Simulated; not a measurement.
Relaxation of a periodic cell of 17 atoms, Li8Tl4In4B (host Li2TlIn, host structure Fm-3m, interstitial B), to a largest force component of 0.03 eV/Å in at most 60 steps.

Computed with DFT PBE, scalar-relativistic, plane waves, PAW. Settings: cutoff 420 eV, k mesh 3x3x3, gaussian smearing 0.05 eV, no spin polarisation.

```xyz
17
Lattice="6.8044 0.0000 0.0000 0.0000 6.8044 0.0000 0.0000 0.0000 6.8044" Properties=species:S:1:pos:R:3
Li 1.701 1.701 1.701
Li 5.103 5.103 5.103
Tl 0.000 0.000 0.000
In 3.402 3.402 3.402
Li 5.103 5.103 1.701
Li 1.701 1.701 5.103
Tl 3.402 3.402 0.000
In 0.000 0.000 3.402
Li 5.103 1.701 5.103
Li 1.701 5.103 1.701
Tl 3.402 0.000 3.402
In 0.000 3.402 0.000
Li 1.701 5.103 5.103
Li 5.103 1.701 1.701
Tl 0.000 3.402 3.402
In 3.402 0.000 0.000
B -0.004 2.565 5.104
```

**Question.** Where does it end, and by what steps?

**Answer.** The run converged. The force dipped under the threshold on the way, but the program's further checks kept it going. Limits of this set-up: coarse k mesh, odd electron count without spin, a small cell, in which the defect meets its images. After 9 steps the energy has fallen by 2.492 eV; B17 moved furthest, 0.79 Å. Joined: Tl3–B17 (3.08 → 2.43 Å), Li5–Li10 (3.40 → 2.99 Å), Li6–Li9 (3.40 → 2.50 Å), In8–B17 (3.08 → 2.31 Å).

| step | energy less start (eV) | largest force component (eV/Å) | accepted |
| --- | --- | --- | --- |
| 0 | 0.0000 | 5.798 | yes |
| 1 | -1.6602 | 1.692 | yes |
| 2 | -2.2102 | 0.278 | yes |
| 3 | -2.3316 | 0.290 | yes |
| 4 | -2.4285 | 0.113 | yes |
| 5 | -2.4649 | 0.067 | yes |
| 6 | -2.4776 | 0.196 | yes |
| 7 | -2.4909 | 0.019 | yes |
| 8 | -2.4909 | 0.018 | yes |
| 9 | -2.4922 | 0.021 | yes |

```xyz
17
Lattice="6.8044 0.0000 0.0000 0.0000 6.8044 0.0000 0.0000 0.0000 6.8044" Properties=species:S:1:pos:R:3
Li 1.798 1.737 1.697
Li 4.990 5.145 5.102
Tl 0.000 0.045 0.001
In 3.402 3.577 3.261
Li 5.308 5.166 1.702
Li 2.150 1.748 5.107
Tl 3.402 3.568 0.128
In 0.000 0.131 3.483
Li 4.655 1.748 5.107
Li 1.496 5.166 1.703
Tl 3.402 -0.070 3.281
In 0.000 3.390 -0.062
Li 1.813 5.145 5.101
Li 5.006 1.737 1.697
Tl 0.000 3.471 3.383
In 3.402 -0.085 0.135
B 0.000 1.775 5.105
```

Whether the end is a true minimum wasn't checked by a vibrational analysis.

The run took 45 s on 4 threads of Intel(R) Xeon(R) 6975P-C (Granite Rapids), with other jobs on the host, peak memory 1.1 GiB.
